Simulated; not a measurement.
# BaCuTeF: the cell at several levels of theory, part 2 of 2

Plane waves. Earlier steps stand in the parts before.

### 3 Relaxation with r2SCAN

The cell of step 2 is the starting point.

The input, input.yaml:

```yaml
crystal:
  lattice:
    - [4.4396535591, 0.0, 0.0]
    - [0.0, 4.4396535591, 0.0]
    - [0.0, 0.0, 9.5135588233]
  atoms:
    - { symbol: Ba, position: [0.0, 0.5, 0.6574956632] }
    - { symbol: Ba, position: [0.5, 0.0, 0.3425043368] }
    - { symbol: Cu, position: [0.0, 0.0, 0.0] }
    - { symbol: Cu, position: [0.5, 0.5, 0.0] }
    - { symbol: Te, position: [0.5, 0.0, 0.8399045733] }
    - { symbol: Te, position: [0.0, 0.5, 0.1600954267] }
    - { symbol: F, position: [0.5, 0.5, 0.5] }
    - { symbol: F, position: [0.0, 0.0, 0.5] }
kpoints:
  mp_grid: { grid: [6, 6, 4] }
hamiltonian:
  xc: r2scan
scf:
  occupations: { method: fermi_dirac, width: 0.02 }
relax:
  f_tol: 0.005
  cell: {}
output:
  write_density: true
  write_potential: true
  elf: true
  volumetric_format: npy
```

Started as:

```bash
> dft run input.yaml --threads 4 --pin off --max-ram 5529MiB --backend cpu --events-out ev --progress --plain --runs-dir out
```

The program printed:

```text
Warning: RAYON_NUM_THREADS=4 ignored (pool sized by the plan → 4); use --threads N
Engine: dft, aarch64-unknown-linux-gnu
Pseudopotentials: kind: paw
Pseudopotential: Ba, paw, valence charge 10, recommended cutoff 500 eV (meta_gga), Ba.paw
Pseudopotential: Cu, paw, valence charge 19, recommended cutoff 500 eV (meta_gga), Cu.paw
Pseudopotential: Te, paw, valence charge 16, recommended cutoff 500 eV (meta_gga), Te.paw
Pseudopotential: F, paw, valence charge 7, recommended cutoff 500 eV (meta_gga), F.paw
Functional definition: r2SCAN
  parameter k0 = 0.174
  parameter k1 = 0.065
  parameter a1 = 4.9479
  exchange = r2scan_x(k0 = k0, k1 = k1, a1 = a1)
  correlation = r2scan_c
Crystal: 8 atoms, lattice volume = 187.517 Å³
Basis set: ecut = 500 eV, 4719 PW (Γ), exchange–correlation on 144×144×288 points (64 copies of the dense FFT grid, shifted against one another)
Bands: 63, of which v1, the nominal top of the filled ones, is band 52 counted from 1 (51 counted from 0)
Symmetry: 16 space group operations
Space group: P4/nmm (ITA 129), of the structure as read, at distance tolerance 5.7e-5 Å
k-points: 30 of 144
Non-local potential: Ba, projectors of the file, l = 0: 3, l = 1: 2, l = 2: 2, l = 3: 2
Non-local potential: Cu, projectors of the file, l = 0: 3, l = 1: 2, l = 2: 3, l = 3: 1
Non-local potential: Te, projectors of the file, l = 0: 2, l = 1: 2, l = 2: 2, l = 3: 2
Non-local potential: F, projectors of the file, l = 0: 2, l = 1: 2, l = 2: 1
PAW form: soft (Blöchl's): semilocal exchange-correlation on the pseudo side does not see the compensation charge
PAW frozen core: Ba, regenerated for the run's functional (the file was generated under x = pbe(κ = 0.804, μ = 0.2195149727645171), c = pbe(β = 0.06672455060314922))
PAW frozen core: Cu, regenerated for the run's functional (the file was generated under x = pbe(κ = 0.804, μ = 0.2195149727645171), c = pbe(β = 0.06672455060314922))
PAW frozen core: Te, regenerated for the run's functional (the file was generated under x = pbe(κ = 0.804, μ = 0.2195149727645171), c = pbe(β = 0.06672455060314922))
PAW frozen core: F, regenerated for the run's functional (the file was generated under x = pbe(κ = 0.804, μ = 0.2195149727645171), c = pbe(β = 0.06672455060314922))
PAW one-centre angular grid: Ba, 302 points (default); XC on 160 Gauss nodes
PAW one-centre angular grid: Cu, 590 points (default); XC on 160 Gauss nodes
PAW one-centre angular grid: Te, 590 points (default); XC on 160 Gauss nodes
PAW one-centre angular grid: F, 302 points (default); XC on 160 Gauss nodes
Initial density: superposition of atomic densities (neutral atoms: chi_scale 0, normalization atom), corrected by the library's trained network
Initial wavefunctions: pseudopotential atomic-orbital guess
Functional: x = r2scan, c = r2scan; τ floored in thin density (d = 2e-4 eV/Å³)
SCF iter   1: F=—  HF=-40811.801160 eV  |F-HF|=—  |Δ(HF+E_count)|=         —  Δρ=2.02e-2  dr2=5.39e-1  dr2_τ=6.54e-2  ethr=1.77e-3  ⟨swp⟩=8.9  Hψ=8853  notcnv=0  defer=3
preconditioner: auto → Resta (q_TF=auto, 2.473 Å⁻¹)  ε∞=5.2  [insulator: Δε(μ)=1.373 eV  Ē_g=10.271 eV  σ=0.020 eV  W_gap=1.00  n_scr=54 (ndim 8)  ℏωp=21.0 eV  f_vac=0.024  D(μ)=0.00/eV (n_scr^D=0)  ε∞_Penn≈5.2]
SCF iter   2: F=—  HF=-40811.934573 eV  |F-HF|=—  |Δ(HF+E_count)|=   1.33e-1  Δρ=1.43e-2  dr2=2.33e-1  dr2_τ=4.40e-3  ethr=5.18e-4  ⟨swp⟩=3.1  Hψ=4085  notcnv=0  defer=155
SCF iter   3: F=—  HF=-40811.864399 eV  |F-HF|=—  |Δ(HF+E_count)|=   7.02e-2  Δρ=4.61e-3  dr2=3.02e-2  dr2_τ=6.43e-4  ethr=2.24e-4  ⟨swp⟩=2.5  Hψ=3490  notcnv=0  defer=155
SCF iter   4: F=—  HF=-40811.859032 eV  |F-HF|=—  |Δ(HF+E_count)|=   5.37e-3  Δρ=7.64e-4  dr2=1.24e-3  dr2_τ=1.24e-4  ethr=2.90e-5  ⟨swp⟩=2.9  Hψ=2782  notcnv=0  defer=158
SCF iter   5: F=—  HF=-40811.859168 eV  |F-HF|=—  |Δ(HF+E_count)|=   1.36e-4  Δρ=4.79e-4  dr2=3.38e-4  dr2_τ=1.91e-5  ethr=1.19e-6  ⟨swp⟩=2.0  Hψ=3349  notcnv=0  defer=158
SCF iter   6: F=—  HF=-40811.859254 eV  |F-HF|=—  |Δ(HF+E_count)|=   8.60e-5  Δρ=1.38e-4  dr2=3.09e-5  dr2_τ=1.00e-6  ethr=3.25e-7  ⟨swp⟩=2.0  Hψ=2632  notcnv=0  defer=158
SCF iter   7: F=—  HF=-40811.859348 eV  |F-HF|=—  |Δ(HF+E_count)|=   9.40e-5  Δρ=4.10e-5  dr2=2.75e-6  dr2_τ=5.49e-8  ethr=2.97e-8  ⟨swp⟩=2.0  Hψ=2604  notcnv=0  defer=158
SCF iter   8: F=—  HF=-40811.859349 eV  |F-HF|=—  |Δ(HF+E_count)|=   7.86e-7  Δρ=1.13e-5  dr2=2.66e-7  dr2_τ=1.12e-8  ethr=2.64e-9  ⟨swp⟩=2.1  Hψ=3225  notcnv=0  defer=158
SCF iter   9: F=-40811.859349 eV  HF=-40811.859349 eV  |F-HF|=1.31e-10  |Δ(HF+E_count)|=   4.70e-8  Δρ=3.40e-6  dr2=2.38e-8  dr2_τ=4.31e-10  ethr=9.62e-11  ⟨swp⟩=9.0  Hψ=13375  notcnv=0
SCF 1 converged in 9 iterations: F = -40811.859349 eV  dr2 = 2.38e-8
relax step   1: F+E_penalty+E_count = -40811.85934873 eV  Δ(F+E_penalty+E_count) = +0.000e0 eV  max|allowed force component| = 1.281e-1 eV/Å  Δτ_max = 0.0000 Å  P = -1.066 GPa  Ω = 187.517 Å³  (9 SCF iters, dr2 threshold 1.00e-7 eV, accepted)
Crystal: 8 atoms, lattice volume = 179.896 Å³
Basis set: ecut = 500 eV, 4555 PW (Γ), exchange–correlation on 144×144×288 points (64 copies of the dense FFT grid, shifted against one another)
Initial density: handed on by an earlier stage of this run
Initial wavefunctions: those handed on with the density
iter 1 solved again at ethr=5.31e-5 eV; its pass at ethr=3.10e-3 eV (dr2=5.52e-2 eV) is discarded
SCF iter   1: F=—  HF=-40811.741273 eV  |F-HF|=—  |Δ(HF+E_count)|=         —  Δρ=5.07e-3  dr2=5.65e-2  dr2_τ=8.42e-2  ethr=5.31e-5  ⟨swp⟩=3.3  Hψ=9117  notcnv=0
preconditioner: auto → Resta (q_TF=auto, 2.490 Å⁻¹)  ε∞=5.4  [insulator: Δε(μ)=1.209 eV  Ē_g=10.233 eV  σ=0.020 eV  W_gap=1.00  n_scr=54 (ndim 8)  ℏωp=21.4 eV  f_vac=0.016  D(μ)=0.00/eV (n_scr^D=0)  ε∞_Penn≈5.4]
SCF iter   2: F=—  HF=-40811.847949 eV  |F-HF|=—  |Δ(HF+E_count)|=   1.07e-1  Δρ=3.69e-3  dr2=1.78e-2  dr2_τ=5.99e-4  ethr=5.31e-5  ⟨swp⟩=4.0  Hψ=4291  notcnv=0
SCF iter   3: F=—  HF=-40811.844827 eV  |F-HF|=—  |Δ(HF+E_count)|=   3.12e-3  Δρ=1.88e-3  dr2=6.64e-3  dr2_τ=1.39e-4  ethr=1.71e-5  ⟨swp⟩=2.2  Hψ=3819  notcnv=0  defer=81
SCF iter   4: F=—  HF=-40811.843702 eV  |F-HF|=—  |Δ(HF+E_count)|=   1.13e-3  Δρ=7.21e-4  dr2=2.12e-3  dr2_τ=3.61e-5  ethr=6.39e-6  ⟨swp⟩=2.0  Hψ=2416  notcnv=0  defer=109
SCF iter   5: F=—  HF=-40811.843303 eV  |F-HF|=—  |Δ(HF+E_count)|=   3.99e-4  Δρ=2.33e-4  dr2=1.87e-4  dr2_τ=4.70e-6  ethr=2.03e-6  ⟨swp⟩=2.1  Hψ=2671  notcnv=0  defer=109
SCF iter   6: F=—  HF=-40811.843389 eV  |F-HF|=—  |Δ(HF+E_count)|=   8.52e-5  Δρ=8.34e-5  dr2=1.41e-5  dr2_τ=8.62e-7  ethr=1.80e-7  ⟨swp⟩=2.0  Hψ=2647  notcnv=0  defer=109
SCF iter   7: F=—  HF=-40811.843395 eV  |F-HF|=—  |Δ(HF+E_count)|=   6.83e-6  Δρ=6.56e-5  dr2=5.17e-6  dr2_τ=4.37e-8  ethr=1.36e-8  ⟨swp⟩=2.0  Hψ=2713  notcnv=0  defer=109
SCF iter   8: F=-40811.843395 eV  HF=-40811.843395 eV  |F-HF|=8.58e-8  |Δ(HF+E_count)|=   5.58e-8  Δρ=8.48e-6  dr2=9.51e-8  dr2_τ=4.54e-9  ethr=7.69e-10  ⟨swp⟩=7.9  Hψ=14087  notcnv=0
SCF 2 converged in 8 iterations: F = -40811.843395 eV  dr2 = 9.51e-8
relax step   2: F+E_penalty+E_count = -40811.84339524 eV  Δ(F+E_penalty+E_count) = +1.595e-2 eV  max|allowed force component| = 3.328e-1 eV/Å  Δτ_max = 0.0415 Å  P = +1.495 GPa  Ω = 179.896 Å³  energy of the carried Pulay correction = +2.213e-3 eV  (8 SCF iters, dr2 threshold 8.00e-7 eV, rejected (line search))
Crystal: 8 atoms, lattice volume = 184.250 Å³
Basis set: ecut = 500 eV, 4631 PW (Γ), exchange–correlation on 144×144×288 points (64 copies of the dense FFT grid, shifted against one another)
iter 1 solved again at ethr=1.32e-5 eV; its pass at ethr=3.10e-3 eV (dr2=1.37e-2 eV) is discarded
SCF iter   1: F=—  HF=-40811.810330 eV  |F-HF|=—  |Δ(HF+E_count)|=         —  Δρ=2.79e-3  dr2=1.40e-2  dr2_τ=4.32e-2  ethr=1.32e-5  ⟨swp⟩=3.4  Hψ=10341  notcnv=0
preconditioner: auto → Resta (q_TF=auto, 2.480 Å⁻¹)  ε∞=5.3  [insulator: Δε(μ)=1.272 eV  Ē_g=10.160 eV  σ=0.020 eV  W_gap=1.00  n_scr=54 (ndim 8)  ℏωp=21.2 eV  f_vac=0.025  D(μ)=0.00/eV (n_scr^D=0)  ε∞_Penn≈5.3]
SCF iter   2: F=—  HF=-40811.874279 eV  |F-HF|=—  |Δ(HF+E_count)|=   6.39e-2  Δρ=2.27e-3  dr2=5.86e-3  dr2_τ=2.04e-4  ethr=1.32e-5  ⟨swp⟩=3.4  Hψ=4125  notcnv=0
SCF iter   3: F=—  HF=-40811.873243 eV  |F-HF|=—  |Δ(HF+E_count)|=   1.04e-3  Δρ=1.08e-3  dr2=2.19e-3  dr2_τ=6.13e-5  ethr=5.63e-6  ⟨swp⟩=2.0  Hψ=3728  notcnv=0
SCF iter   4: F=—  HF=-40811.872963 eV  |F-HF|=—  |Δ(HF+E_count)|=   2.79e-4  Δρ=4.57e-4  dr2=5.90e-4  dr2_τ=1.60e-5  ethr=2.11e-6  ⟨swp⟩=2.0  Hψ=2213  notcnv=0
SCF iter   5: F=—  HF=-40811.872935 eV  |F-HF|=—  |Δ(HF+E_count)|=   2.87e-5  Δρ=1.23e-4  dr2=4.33e-5  dr2_τ=1.71e-6  ethr=5.67e-7  ⟨swp⟩=2.0  Hψ=2419  notcnv=0
SCF iter   6: F=—  HF=-40811.872959 eV  |F-HF|=—  |Δ(HF+E_count)|=   2.39e-5  Δρ=5.21e-5  dr2=5.31e-6  dr2_τ=3.56e-7  ethr=4.17e-8  ⟨swp⟩=2.0  Hψ=3020  notcnv=0
SCF iter   7: F=—  HF=-40811.873037 eV  |F-HF|=—  |Δ(HF+E_count)|=   7.88e-5  Δρ=3.53e-5  dr2=1.44e-6  dr2_τ=1.57e-8  ethr=5.10e-9  ⟨swp⟩=2.0  Hψ=2910  notcnv=0
SCF iter   8: F=—  HF=-40811.873037 eV  |F-HF|=—  |Δ(HF+E_count)|=   7.80e-8  Δρ=5.92e-6  dr2=4.24e-8  dr2_τ=1.25e-9  ethr=1.38e-9  ⟨swp⟩=2.0  Hψ=2559  notcnv=0
SCF iter   9: F=—  HF=-40811.873037 eV  |F-HF|=—  |Δ(HF+E_count)|=   1.29e-9  Δρ=1.77e-6  dr2=6.68e-9  dr2_τ=1.26e-10  ethr=4.08e-11  ⟨swp⟩=2.0  Hψ=3442  notcnv=0
SCF iter  10: F=—  HF=-40811.873037 eV  |F-HF|=—  |Δ(HF+E_count)|=   1.83e-9  Δρ=3.73e-7  dr2=2.92e-10  dr2_τ=7.78e-12  ethr=6.43e-12  ⟨swp⟩=2.0  Hψ=2574  notcnv=0
SCF iter  11: F=—  HF=-40811.873037 eV  |F-HF|=—  |Δ(HF+E_count)|=  1.89e-10  Δρ=2.89e-7  dr2=1.14e-10  dr2_τ=2.35e-12  ethr=1.00e-12  ⟨swp⟩=6.8  Hψ=9885  notcnv=0
SCF iter  12: F=-40811.873037 eV  HF=-40811.873037 eV  |F-HF|=7.28e-12  |Δ(HF+E_count)|=    0.00e0  Δρ=8.00e-8  dr2=7.59e-12  dr2_τ=7.50e-13  ethr=1.00e-12  ⟨swp⟩=6.2  Hψ=9001  notcnv=0
SCF 3 converged in 12 iterations: F = -40811.873037 eV  dr2 = 7.59e-12
relax step   3: F+E_penalty+E_count = -40811.87303749 eV  Δ(F+E_penalty+E_count) = -1.369e-2 eV  max|allowed force component| = 2.449e-2 eV/Å  Δτ_max = 0.0048 Å  P = -0.044 GPa  Ω = 184.250 Å³  energy of the carried Pulay correction = +9.378e-4 eV  (12 SCF iters, accepted)
[... 12 lines left out ...]
relax step   4: F+E_penalty+E_count = -40811.87268731 eV  Δ(F+E_penalty+E_count) = +3.502e-4 eV  max|allowed force component| = 4.403e-2 eV/Å  Δτ_max = 0.0085 Å  P = -0.031 GPa  Ω = 184.444 Å³  energy of the carried Pulay correction = +8.815e-4 eV  (8 SCF iters, dr2 threshold 3.75e-8 eV, rejected (line search))
[... 14 lines left out ...]
relax step   5: F+E_penalty+E_count = -40811.87318460 eV  Δ(F+E_penalty+E_count) = -1.471e-4 eV  max|allowed force component| = 2.652e-3 eV/Å  Δτ_max = 0.0027 Å  P = +0.008 GPa  Ω = 184.111 Å³  energy of the carried Pulay correction = +9.779e-4 eV  (10 SCF iters, accepted)
Initial wavefunctions: pseudopotential atomic-orbital guess (no wavefunctions were taken with the density)
iter 1 solved again at ethr=1.74e-6 eV; its pass at ethr=3.10e-3 eV (dr2=1.81e-3 eV) is discarded
SCF iter   1: F=—  HF=-40811.872084 eV  |F-HF|=—  |Δ(HF+E_count)|=         —  Δρ=4.11e-5  dr2=4.11e-7  dr2_τ=1.24e-6  ethr=1.74e-6  ⟨swp⟩=3.2  Hψ=14516  notcnv=0
eigensolver tolerance schedule: the retry pair's looser diagonalisation over-reported the residual by 4406.45 of it (diagonalisation noise at an unbounded share of the residual, at the tolerance the schedule requests for it); recorded, not acted on — ethr = c·dr2/N_el stays at c = 1.0e-1
preconditioner: auto → Resta (q_TF=auto, 2.481 Å⁻¹)  ε∞=5.4  [insulator: Δε(μ)=1.231 eV  Ē_g=10.154 eV  σ=0.020 eV  W_gap=1.00  n_scr=54 (ndim 8)  ℏωp=21.2 eV  f_vac=0.023  D(μ)=0.00/eV (n_scr^D=0)  ε∞_Penn≈5.4]
SCF iter   2: F=—  HF=-40811.872167 eV  |F-HF|=—  |Δ(HF+E_count)|=   8.37e-5  Δρ=3.40e-5  dr2=9.35e-7  dr2_τ=1.53e-7  ethr=3.95e-10  ⟨swp⟩=3.0  Hψ=4728  notcnv=0
SCF iter   3: F=—  HF=-40811.872168 eV  |F-HF|=—  |Δ(HF+E_count)|=   2.39e-7  Δρ=1.89e-5  dr2=3.42e-7  dr2_τ=3.08e-8  ethr=3.95e-10  ⟨swp⟩=2.0  Hψ=3450  notcnv=0
SCF iter   4: F=—  HF=-40811.872168 eV  |F-HF|=—  |Δ(HF+E_count)|=   1.02e-7  Δρ=2.99e-6  dr2=7.41e-9  dr2_τ=1.78e-9  ethr=3.29e-10  ⟨swp⟩=2.0  Hψ=3410  notcnv=0
SCF iter   5: F=—  HF=-40811.872168 eV  |F-HF|=—  |Δ(HF+E_count)|=  8.88e-10  Δρ=1.47e-6  dr2=1.75e-9  dr2_τ=2.09e-10  ethr=7.12e-12  ⟨swp⟩=2.0  Hψ=3404  notcnv=0
SCF iter   6: F=—  HF=-40811.872168 eV  |F-HF|=—  |Δ(HF+E_count)|=   2.15e-9  Δρ=4.32e-7  dr2=1.50e-10  dr2_τ=6.11e-11  ethr=1.69e-12  ⟨swp⟩=2.0  Hψ=3450  notcnv=0
SCF iter   7: F=-40811.872168 eV  HF=-40811.872168 eV  |F-HF|=1.46e-11  |Δ(HF+E_count)|=  6.55e-11  Δρ=7.20e-8  dr2=7.91e-12  dr2_τ=4.95e-13  ethr=1.00e-12  ⟨swp⟩=7.3  Hψ=9928  notcnv=0
SCF 6 converged in 7 iterations: F = -40811.872168 eV  dr2 = 7.91e-12
relax step   6: F+E_penalty+E_count = -40811.87216752 eV  Δ(F+E_penalty+E_count) = +1.017e-3 eV  max|allowed force component| = 2.618e-3 eV/Å  Δτ_max = 0.0000 Å  P = +0.009 GPa  Ω = 184.111 Å³  stress off target by 1.35e-2 GPa  SCF on the basis re-selected at this cell (its energy is not comparable with the rows above)  (7 SCF iters)
basis re-selected at this cell: Δ(F+E_penalty+E_count) = +1.017e-3 eV, ΔP = +0.001 GPa vs the last step (what re-selecting the basis moved, of the pressure what is left beyond the Pulay correction that the steps carried, after the strain that the cell walked since its last selection, with what the two solves' SCF thresholds leave and, on support functions, any second-order correction that the steps lacked; it is no measure of the basis error at this ecutwfc). This SCF's stress stands 1.35e-2 GPa from its target on what of the cell is left free (relax.cell.stress_tol is 5.00e-2 GPa) and its largest allowed force component is 2.62e-3 eV/Å (relax.f_tol is 5.00e-3 eV/Å): within both
SCF converged after 7 iterations
Free energy (F): -40811.872168 eV
Harris-Foulkes:  -40811.872168 eV  (|F-HF|=1.46e-11)
Internal energy: -40811.872168 eV  (E = F + TS)
E sigma→0 (E₀):  -40811.872168 eV
Fermi energy:    10.653198 eV
--- Per-component energies (eV) ---
  E_band       = -1605.093486
  E_kinetic    = 1719.095224
  E_local      = -18525.260936  (includes V_loc(G=0)·N_el)
  E_nonlocal   = 451.729155
  E_hartree    = 8852.108091
  E_xc         = -871.480349
  E_vxc        = -999.893965  (∫ρ·V_xc dr)
  E_paw        = -23661.374501  (= ΣΔE_a)
  E_vpaw       = -2017.173784  (= ΣTr[D̂ρ^β])
  E_aug_tail   = 0.002207  (compensation charges beyond the density's cutoff)
  E_vtau       = 62.192191  (kinetic-family band-sum trace: ∫τ·v_τ [+ j·A + Jᵃ·Aᵃ] dr)
  E_ewald      = -8776.736602
  E_core_change = 0.045544  (= ΣΔE_core)
  E_smearing   = -0.000000  (= −TS)
  E_closure    = 0.000000  (closes the sum)
  Σ components = -40811.872168   (vs F -40811.872168, Δ=0.00e0)
--- Forces (eV/Å), atoms counted from 1 ---
  atom   1  Ba     0.00000000     0.00000000    -0.00044544
  atom   2  Ba    -0.00000000     0.00000000     0.00044544
  atom   3  Cu     0.00000000     0.00000000     0.00000000
  atom   4  Cu    -0.00000000     0.00000000    -0.00000000
  atom   5  Te     0.00000000     0.00000000    -0.00261838
  atom   6  Te     0.00000000     0.00000000     0.00261838
  atom   7  F      0.00000000     0.00000000     0.00000000
  atom   8  F      0.00000000     0.00000000    -0.00000000
  max |Σ_I F_I| component: 1.39e-17 eV/Å
--- Stress (GPa, compression-positive) ---
        0.013506       0.000000       0.000000
        0.000000       0.013506       0.000000
        0.000000       0.000000       0.000351
  P = ⅓ Tr σ = 0.0091 GPa (0.091 kbar)
--- Band table (eV; the first three rows and the last of 30) ---
  k-point 0: bands = ["-105.6613", "-105.6609", "-61.5309", "-61.5302", "-61.5151", "-61.5151", "-61.5109", "-61.5109", "-27.4066", "-27.4060", "-27.4032", "-27.4032", "-27.4021", "-27.4021", "-27.4011", "-27.4005", "-27.3877", "-27.3874", "-18.7953", "-18.5766", "-15.4457", "-15.4081", "-3.5620", "-3.5620", "-3.5547", "-3.5082", "-3.3148", "-3.3148", "-2.0325", "-1.3345", "3.7798", "3.8016", "3.8585", "3.8585", "4.4374", "4.4374", "5.2222", "6.3745", "6.4854", "6.4854", "6.8076", "6.8076", "7.2769", "7.8009", "7.9815", "8.0752", "8.3346", "8.3346", "8.3531", "9.4042", "10.0209", "10.0209", "11.2514", "12.2498", "12.4315", "12.4332", "14.0059", "14.4519", "14.6869", "15.1079", "15.1266", "15.2452", "15.2452"]
  k-point 1: bands = ["-105.6613", "-105.6609", "-61.5309", "-61.5302", "-61.5151", "-61.5151", "-61.5109", "-61.5109", "-27.4066", "-27.4060", "-27.4032", "-27.4032", "-27.4021", "-27.4021", "-27.4011", "-27.4005", "-27.3877", "-27.3874", "-18.7952", "-18.5766", "-15.4457", "-15.4081", "-3.5960", "-3.5618", "-3.5618", "-3.4657", "-3.3150", "-3.3150", "-2.0291", "-1.3370", "3.7223", "3.8012", "3.8587", "3.8587", "4.4370", "4.4370", "5.3519", "6.2998", "6.4815", "6.4815", "6.8135", "6.8135", "7.2769", "7.8055", "7.9860", "8.0752", "8.3358", "8.3358", "8.3531", "9.3569", "10.0136", "10.0136", "11.3251", "12.1728", "12.2658", "12.8310", "14.1610", "14.3814", "14.4507", "15.1073", "15.2527", "15.2527", "15.2569"]
  k-point 2: bands = ["-105.6613", "-105.6609", "-61.5309", "-61.5302", "-61.5151", "-61.5151", "-61.5109", "-61.5109", "-27.4066", "-27.4060", "-27.4032", "-27.4032", "-27.4021", "-27.4021", "-27.4011", "-27.4005", "-27.3877", "-27.3874", "-18.7952", "-18.5767", "-15.4457", "-15.4081", "-3.6193", "-3.5616", "-3.5616", "-3.4411", "-3.3151", "-3.3151", "-2.0256", "-1.3396", "3.6703", "3.8008", "3.8590", "3.8590", "4.4367", "4.4367", "5.4982", "6.2027", "6.4777", "6.4777", "6.8193", "6.8193", "7.2769", "7.8102", "7.9901", "8.0752", "8.3369", "8.3369", "8.3531", "9.3137", "10.0063", "10.0063", "11.4444", "11.9128", "12.4113", "13.2027", "13.7544", "14.4496", "14.7952", "15.0687", "15.1067", "15.2607", "15.2607"]
  k-point 29: bands = ["-105.6611", "-105.6611", "-61.5306", "-61.5306", "-61.5155", "-61.5155", "-61.5106", "-61.5106", "-27.4043", "-27.4043", "-27.4039", "-27.4039", "-27.4022", "-27.4022", "-27.4014", "-27.4014", "-27.3868", "-27.3868", "-18.5642", "-18.5642", "-15.5929", "-15.5929", "-3.6423", "-3.6423", "-3.5751", "-3.5751", "-3.3499", "-3.3499", "-1.3878", "-1.3878", "3.8284", "3.8284", "4.3606", "4.3606", "4.3890", "4.3890", "4.7551", "4.7551", "6.4708", "6.4708", "6.8488", "6.8488", "7.5365", "7.5365", "7.6687", "7.6687", "7.9375", "7.9375", "8.0838", "8.0838", "8.4905", "8.4905", "13.1939", "13.1939", "13.3636", "13.3636", "14.3835", "14.3835", "15.0744", "15.0744", "16.7141", "16.7141", "16.8856"]
--- Relaxed structure (5 steps of the walk, 3 accepted, 1 SCFs on fresh bases) ---
  F+E_penalty+E_count = -40811.87216752 eV   max|allowed force component| = 2.618e-3 eV/Å   (the final SCF, on the basis selected at the relaxed cell)
  cell:  # Å, volume = 184.1110 Å³
    - [4.418883226560792, 2.987715035748969e-34, 0.0]
    - [2.987715035748969e-34, 4.418883226560792, 0.0]
    - [0.0, 0.0, 9.428763645508928]
  atoms:
    - { symbol: Ba, position: [-6.714608772963891e-36, 0.5, 0.6567110076300661] }
    - { symbol: Ba, position: [0.5, 2.8595337045745408e-37, 0.3432889923699337] }
    - { symbol: Cu, position: [4.04571064869433e-36, 8.790418425173545e-37, 5.698194506508622e-21] }
    - { symbol: Cu, position: [0.5, 0.5, 5.698194506508702e-21] }
    - { symbol: Te, position: [0.5, 3.7068029503744185e-37, 0.8402409043750615] }
    - { symbol: Te, position: [3.113714478314483e-36, 0.5, 0.15975909562493842] }
    - { symbol: F, position: [0.5, 0.5, 0.5] }
    - { symbol: F, position: [7.413605900748773e-37, 2.012264458774667e-37, 0.5] }
```

Run time: 98 s. Hardware: 4 threads of Arm Neoverse V1, shared host; peak memory 1.2 GiB.

Ionic steps:

```
step  energy change (meV/atom)  largest force (eV/Å)  pressure (GPa)  volume (Å³/atom)
   1                       0.0                0.1281           -1.07            23.440
  2*                       2.0                0.3328            1.50            22.487
   3                      -1.7                0.0245           -0.04            23.031
  4*                      -1.7                0.0440           -0.03            23.056
   5                      -1.7                0.0027            0.01            23.014
   6                      -1.6                0.0026            0.01            23.014
```

A star marks a trial step that the optimiser took back.

Step 6 solves the same cell on a plane-wave basis chosen anew, so the energy can jump there without a move.

The table lists every geometry solved, with passes on a fresh basis, whose energies don't compare exactly with the rows above.

|  | before | after | change |
| --- | --- | --- | --- |
| a (Å) | 4.440 | 4.419 | -0.47 % |
| c (Å) | 9.514 | 9.429 | -0.89 % |
| volume (Å³/atom) | 23.440 | 23.014 | -1.82 % |
| shortest distance (Å) | 2.678 | 2.658 | -0.75 % |
| space group | P4/nmm | P4/nmm | same |

### 4 Results

The summary covers parts 1 to 2.

```
 level  a (Å)  c (Å)  volume (Å³/atom)  space group  SCF geometries
   PBE  4.440  9.514            23.440       P4/nmm               7
r2SCAN  4.419  9.429            23.014       P4/nmm               6
```

What this shows: The first relaxation changed the volume by -0.5 % from the start. The volume runs from r2SCAN (least) to PBE (most), a spread of 1.9 %, or 0.6 % in length if all axes shared it alike.
